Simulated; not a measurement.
# Zr: stress in a strained cell

Zr is deformed so: equal xy, yz and zx engineering shear strains of +3 %. What stress and forces result, by LAPW, PAW and all-electron datasets made for the crystal?

Method: DFT PBE, scalar-relativistic.

**1. The starting structure**

The structure is hexagonal, space group P6_3/mmc (No. 194). The conventional cell has a = 3.232 Å, b = 3.232 Å, c = 5.147 Å, α = 90.00°, β = 90.00°, γ = 120.00°. Around Zr (site symmetry -6m2) lie 12 Zr at 3.18 to 3.23 Å.

Structure file:

```
Zr
1.0
     3.23200    0.00000    0.00000
    -1.61600    2.79899    0.00000
     0.00000    0.00000    5.14700
Zr
2
Cartesian
  0.0000 1.8660 1.2868
  1.6160 0.9330 3.8603
```

Atoms are numbered in the order of the input: Zr1, Zr2.

**2. The deformed structure**

Space group P6_3/mmc before, P-1 after.

**3. Full-potential LAPW**

File input.yaml:

```yaml
crystal:
  lattice:
    - [3.2319982225, 0.0484799733, 0.0484799733]
    - [-1.5740142227, 2.7747525789, 0.0177449018]
    - [0.077205, 0.077205, 5.147]
  atoms:
    - { symbol: Zr, position: [0.3333333333, 0.6666666667, 0.25] }
    - { symbol: Zr, position: [0.6666666667, 0.3333333333, 0.75] }
kpoints:
  mp_grid: { grid: [13, 13, 7] }
  band_path:
    path:
      - [0.0, 0.0, 0.0]
      - [0.0, -0.5, 0.0]
      - [0.0, 0.0, 0.5]
      - [0.0, 0.0, 0.0]
      - [-0.5, 0.0, 0.0]
      - [-0.5, 0.5, -0.5]
      - [0.0, 0.0, 0.0]
      - [-0.5, 0.0, -0.5]
      - [-0.5, 0.5, 0.0]
    npoints: 5
scf:
  occupations: { method: fermi_dirac, width: 0.08 }
hamiltonian:
  xc: pbe
  pseudopotentials: { kind: all_electron, lapw: { basis_error: 0.001 } }
output:
  forces: true
  stress: true
  eigenvalues: true
```

Run with:

```console
$ dft run input.yaml --threads 1 --pin off --max-ram 3072MiB --backend cpu --events-out ev --progress --plain --runs-dir out
```

Output, cut to the lines that bear on the results:

```text
LAPW: plane waves up to 6.848 Å⁻¹, error target 1.0e-3 eV per atom; small_component_spin mean_spin; Zr in spheres of 1.566 Å, 22 of its electrons in bands, Dirac shells []
[...]
Pseudopotentials: kind: all_electron
Pseudopotential: Zr, LAPW, valence charge 22, Koelling and Harmon's equation, gaussian nucleus
Functional definition: PBE
[...]
Crystal: 2 atoms, lattice volume = 46.530 Å³
Basis set: ecut = 178.69103053344335 eV, 263 PW (Γ), exchange–correlation at level 2
Bands: 27, of which v1, the nominal top of the filled ones, is band 22 counted from 1 (21 counted from 0)
Symmetry: 2 space group operations
Space group: P-1 (ITA 2), of the structure as read, at distance tolerance 3.6e-5 Å
k-points: 592 of 1183
[...]
SCF iter   1: F=—  HF=-195854.399408 eV  |F-HF|=—  |Δ(HF+E_count)|=         —  Δρ=1.92e-2  dr2=1.61e-1  ethr=3.64e-4  ⟨swp⟩=2.7  Hψ=106102  notcnv=0
[...]
the basis was enlarged: its passes take 244.5 KiB over the memory plan, 1 of 1 planned eigensolver slots
[...]
SCF iter   8: F=-195854.232092 eV  HF=-195854.232092 eV  |F-HF|=7.33e-9  |Δ(HF+E_count)|=   2.73e-8  Δρ=8.26e-6  dr2=3.57e-8  ethr=7.54e-10  ⟨swp⟩=2.1  Hψ=49946  notcnv=0
[...]
NSCF: frozen V_eff on 41 k-points
SCF converged after 8 iterations
Free energy (F): -195854.232092 eV
[...]
E sigma→0 (E₀):  -195854.209699 eV
Entropy (-TS):   -0.044785 eV (-22.393 meV/atom)
Fermi energy:    15.756913 eV
[...]
--- Forces (eV/Å), atoms counted from 1 ---
  atom   1  Zr    -0.05057484     0.00404212     0.01095732
  atom   2  Zr     0.05057484    -0.00404212    -0.01095732
[...]
--- Stress (GPa, compression-positive) ---
        0.282658      -1.285982      -0.667018
       -1.285982       0.381885      -0.654234
       -0.667018      -0.654234       0.907025
  P = ⅓ Tr σ = 0.5239 GPa (5.239 kbar)
--- Band table (eV; the first three rows and the last of 592) ---
[...]
```

Run time: 1.7 min. Hardware: 1 thread of Arm Neoverse V2, shared host; peak memory 1.1 GiB.

This run gives: pressure 0.52 GPa; no gap; largest force 0.052 eV/Å.

**4. Frozen-core PAW**

File input.yaml:

```yaml
crystal:
  lattice:
    - [3.2319982225, 0.0484799733, 0.0484799733]
    - [-1.5740142227, 2.7747525789, 0.0177449018]
    - [0.077205, 0.077205, 5.147]
  atoms:
    - { symbol: Zr, position: [0.3333333333, 0.6666666667, 0.25] }
    - { symbol: Zr, position: [0.6666666667, 0.3333333333, 0.75] }
kpoints:
  mp_grid: { grid: [13, 13, 7] }
scf:
  occupations: { method: fermi_dirac, width: 0.08 }
hamiltonian:
  xc: pbe
  pseudopotentials: { kind: paw }
output:
  forces: true
  stress: true
  eigenvalues: true
  efg: { contact_densities: true }
  write_density: true
  write_potential: true
  elf: true
  volumetric_format: npy
```

Run with:

```console
$ dft run input.yaml --threads 1 --pin off --max-ram 3072MiB --backend cpu --events-out ev --progress --plain --runs-dir out
```

Output, cut to the lines that bear on the results:

```text
Zr: output.efg is read without spin–orbit coupling, which moves field gradients at and beside such atoms by some per cent and up to a factor of two; PAW files take it under magnetization.noncollinear and magnetization.spin_orbit
[...]
Pseudopotentials: kind: paw
Pseudopotential: Zr, paw, valence charge 12, recommended cutoff 420 eV (normal)
Functional definition: PBE
[...]
Crystal: 2 atoms, lattice volume = 46.530 Å³
Basis set: ecut = 420 eV, 917 PW (Γ), exchange–correlation on 48×48×72 points (8 copies of the dense FFT grid, shifted against one another)
Bands: 16, of which v1, the nominal top of the filled ones, is band 12 counted from 1 (11 counted from 0)
Symmetry: 2 space group operations
Space group: P-1 (ITA 2), of the structure as read, at distance tolerance 3.6e-5 Å
k-points: 592 of 1183
[...]
  atom   1  Zr    -0.05051147     0.00404698     0.01096848
  atom   2  Zr     0.05051147    -0.00404698    -0.01096848
[...]
--- Stress (GPa, compression-positive) ---
        0.259713      -1.284641      -0.666052
       -1.284641       0.358822      -0.653267
       -0.666052      -0.653267       0.886140
  P = ⅓ Tr σ = 0.5016 GPa (5.016 kbar)
--- PAW observables at the nuclei: V_zz in 10²¹ V/m², potentials from the cell's mean, atoms counted from 1 ---
  atom   1  Zr V_zz =    +4.398231   η = 0.2327   by run symmetry: allowed
            electrostatic potential = -5928.264495 V   contact ρ = 490537.646860 e/Å³
  atom   2  Zr V_zz =    +4.398231   η = 0.2327   by run symmetry: allowed
            electrostatic potential = -5928.264495 V   contact ρ = 490537.646860 e/Å³
--- Band table (eV; the first three rows and the last of 592) ---
  k-point 0: bands = ["-34.8015", "-34.6443", "-13.3363", "-12.4780", "-12.4453", "-12.3484", "-12.3068", "-12.3029", "8.3694", "10.9906", "14.6349", "14.9931", "15.1313", "15.1960", "15.3422", "15.7936"]
[...]
```

It took 26 s on 1 thread of Arm Neoverse V2, shared host; peak memory 0.62 GiB.

In short: pressure 0.50 GPa; no gap; largest force 0.052 eV/Å; Vzz Zr1 4.40 (η = 0.23) (10²¹ V/m²).

Density in a lattice plane of the grid's cell (edges 3.23 and 5.15 Å, at 0.333 of the third edge), which holds Zr.

Ten even steps from ' ' (0.15 e/Å³) to '@' (4.02 e/Å³):
```
                    ....        
                ..----==--..    
              ::==##%%%%##++::  
            ..--##@@@@@@@@%%==..
            ..==%%@@%%%%@@@@++::
            ..--##@@@@@@@@%%==..
              ..==**%%%%##++::..
                ..::--==--::..  
                    ....        
                                
                                
                                
                                
    ......                      
  ..........                    
    ......                      
                                
                                
                                
                                
```
Columns run along the first of these edges and rows up along the second, over one cell in 16 and 20 even steps from the bottom left corner. Atoms in the plane (fractional): Zr at (0.67, 0.75).

ELF in the same plane.

Values, 12 rows by 8 columns:
```
0.18 0.42 0.33 0.16 0.35 0.60 0.52 0.20
0.16 0.27 0.21 0.32 0.75 0.70 0.76 0.65
0.24 0.21 0.18 0.45 0.77 0.21 0.45 0.78
0.18 0.27 0.23 0.29 0.74 0.71 0.75 0.68
0.17 0.41 0.36 0.16 0.30 0.58 0.55 0.24
0.27 0.33 0.34 0.28 0.23 0.23 0.23 0.22
0.17 0.15 0.16 0.22 0.43 0.60 0.56 0.34
0.17 0.31 0.29 0.19 0.37 0.66 0.62 0.27
0.22 0.45 0.42 0.23 0.33 0.64 0.60 0.24
0.15 0.27 0.27 0.20 0.37 0.66 0.63 0.28
0.19 0.15 0.16 0.23 0.43 0.59 0.58 0.39
0.32 0.36 0.34 0.27 0.23 0.24 0.23 0.24
```
Columns run along the first of these edges and rows up along the second, over one cell in 8 and 12 even steps from the bottom left corner. Atoms in the plane (fractional): Zr at (0.67, 0.75).

Both are smooth fields of the valence electrons: close to the nuclei they are not physical.

Maxima of ELF outside the ion cores: 0.73 between the atoms, 2.2 Å from Zr.

**5. Datasets made for this crystal**

Changes to input.yaml since step 4:

```diff
@@ -14,3 +14,3 @@
   xc: pbe
-  pseudopotentials: { kind: paw }
+  pseudopotentials: { kind: all_electron, datasets: crystal }
 output:
@@ -20,5 +20 @@
   efg: { contact_densities: true }
-  write_density: true
-  write_potential: true
-  elf: true
-  volumetric_format: npy
```

Run with:

```console
$ dft run input.yaml --threads 1 --pin off --max-ram 3072MiB --backend cpu --events-out ev --progress --plain --runs-dir out
```

Output, cut to the lines that bear on the results:

```text
[...]
band count auto-derived: 21 (N_el = 24.0; filled up to band 12; 16 by the electrons, moments and atoms)
Zr: output.efg is read without spin–orbit coupling, which moves field gradients at and beside such atoms by some per cent and up to a factor of two; PAW files take it under magnetization.noncollinear and magnetization.spin_orbit
[...]
Pseudopotentials: kind: all_electron
Pseudopotential: Zr, paw, valence charge 12, recommended cutoff 240 eV (normal), Koelling and Harmon's equation, gaussian nucleus
Functional definition: PBE
[...]
Crystal: 2 atoms, lattice volume = 46.530 Å³
Basis set: ecut = 240 eV, 387 PW (Γ), exchange–correlation on 36×36×54 points (8 copies of the dense FFT grid, shifted against one another)
Bands: 21, of which v1, the nominal top of the filled ones, is band 12 counted from 1 (11 counted from 0)
Symmetry: 2 space group operations
[...]
  atom   1  Zr    -0.05058363     0.00404232     0.01098279
  atom   2  Zr     0.05058363    -0.00404232    -0.01098279
[...]
--- Stress (GPa, compression-positive) ---
        0.282506      -1.285986      -0.667167
       -1.285986       0.381667      -0.654372
       -0.667167      -0.654372       0.906818
  P = ⅓ Tr σ = 0.5237 GPa (5.237 kbar)
--- PAW observables at the nuclei: V_zz in 10²¹ V/m², potentials from the cell's mean, atoms counted from 1 ---
  atom   1  Zr V_zz =    +4.381012   η = 0.2302   by run symmetry: allowed
            electrostatic potential = -5928.253688 V   contact ρ = 490604.436776 e/Å³
  atom   2  Zr V_zz =    +4.381012   η = 0.2302   by run symmetry: allowed
            electrostatic potential = -5928.253688 V   contact ρ = 490604.436776 e/Å³
--- Band table (eV; the first three rows and the last of 592) ---
  k-point 0: bands = ["-33.0340", "-32.8769", "-11.5687", "-10.7112", "-10.6784", "-10.5815", "-10.5394", "-10.5361", "10.1371", "12.7588", "16.4025", "16.7610", "16.8988", "16.9631", "17.1098", "17.5612", "17.9065", "17.9995", "20.1217"]
[...]
```

Wall time 60 s (1 thread of Arm Neoverse V2, shared host); peak memory 1.2 GiB.

In short: pressure 0.52 GPa; no gap; largest force 0.052 eV/Å; Vzz Zr1 4.38 (η = 0.23) (10²¹ V/m²).

**6. Stress and forces compared**

Stress (GPa, compression positive):

```tsv
method	xx	yy	zz	yz	xz	xy
LAPW	0.28	0.38	0.91	-0.65	-0.67	-1.29
PAW	0.26	0.36	0.89	-0.65	-0.67	-1.28
crystal datasets	0.28	0.38	0.91	-0.65	-0.67	-1.29
```

Forces (eV/Å):

```tsv
atom	LAPW x	LAPW y	LAPW z	PAW x	PAW y	PAW z	crystal datasets x	crystal datasets y	crystal datasets z
Zr1	-0.051	0.004	0.011	-0.051	0.004	0.011	-0.051	0.004	0.011
Zr2	0.051	-0.004	-0.011	0.051	-0.004	-0.011	0.051	-0.004	-0.011
```

| method | pressure (GPa) | largest force (eV/Å) | Vzz Zr1 (10²¹ V/m²) | SCF cycles, all passes |
| --- | --- | --- | --- | --- |
| LAPW | 0.52 | 0.052 | – | 8 |
| PAW | 0.50 | 0.052 | 4.40 | 6 |
| crystal datasets | 0.52 | 0.052 | 4.38 | 7 |

**7. Summary of results**

| quantity | value |
| --- | --- |
| pressure | LAPW 0.52, PAW 0.50, crystal datasets 0.52 GPa |
| largest shear or deviatoric stress (LAPW) | 1.29 GPa |

What this shows: The largest part of the stress beyond the pressure is 1.29 GPa in size, in the xy component; the atoms are carried along and not relaxed. No run of the undeformed cell stands beside it, so the pressure holds what the given cell had before the change. PAW: stress within 0.02 GPa of LAPW, forces within 1 meV/Å. Crystal datasets: stress within 0.01 GPa of LAPW, forces within 1 meV/Å.
